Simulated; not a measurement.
The system is MgVO2F.

```xyz
5
Lattice="3.7104 0.0000 0.0000 -0.0001 4.0016 0.0000 -1.8307 -1.7613 5.0950" Properties=species:S:1:pos:R:3 pbc="T T T"
V     1.7647    2.1766    4.9363
Mg    1.7402    1.8987    1.0678
F     1.7681    1.9229    2.9987
O     1.7400   -0.1128    0.5549
O     3.5959    1.8752    0.2573
```

The cell comes from a database or a generator and needn't be the stable form of this composition.

- Program: an electronic-structure code
- Task: single point
- Functional: PBE
- Potentials or basis: built-in PAW
- Cutoff: 420 eV (not typed: the program's choice for these potentials)
- k mesh: 8 × 7 × 5
- Occupations: fermi-dirac, width 0.05 eV
- Spin: collinear spin, ferromagnetic start
- Starting moments: [2.0, 0.0, 0.0, 0.0, 0.0] μB

On this cell: pressure -3.5 GPa; largest force 0.420 eV/Å; net moment 2.00 μB per cell; site moments V +1.51; Mg +0.00; F +0.02; O -0.03, +0.00 μB; band gap on the k mesh none (metal or under the smearing width).

The same run follows on a disturbed copy (atoms moved at random, drawn with an rms of 0.05 Å):

```
V Mg F O
1.0
     3.71043    0.00000    0.00000
    -0.00008    4.00161    0.00000
    -1.83068   -1.76127    5.09496
V Mg F O
1 1 1 2
Direct
  0.95497 0.96285 0.96150
  0.57642 0.57249 0.20922
  0.76695 0.75309 0.59632
  0.53436 0.00983 0.10665
  0.00395 0.48384 0.05572
```

What does the disturbed cell give?

The energy (extrapolated to zero smearing) moves by +12.8 meV/atom; pressure -2.3 GPa; largest force 1.333 eV/Å; net moment 2.00 μB per cell; site moments V +1.46; Mg +0.00; F +0.03; O -0.03, +0.00 μB; band gap on the k mesh none (metal or under the smearing width).

Forces in eV/Å, atoms in the order of the input:
```
V    0.119  0.070  1.326
Mg   0.136 -0.452  0.090
F    0.009 -0.126 -0.808
O   -0.239  0.474 -0.382
O   -0.024  0.034 -0.226
```

Stress tensor (GPa, compression positive):
```
-4.16  0.08 -0.09
 0.08 -3.50 -0.29
-0.09 -0.29  0.71
```

Caveats: semilocal functionals often make such compounds metallic where correlation or magnetic order opens a gap, which also shifts bond lengths.

Cost: of two timed runs behind this (PBE single point; inputs of 5 atoms), the shorter took 2.1 min of wall time and the longer 2.5 min, on 2 threads of AMD EPYC 7B13 (Zen 3). Launch command: `dft run input.yaml --threads 2 --pin off --max-ram 5120MiB --backend cpu --events-out ev --progress --plain --runs-dir out`. The hosts were shared, and the program was a development build.
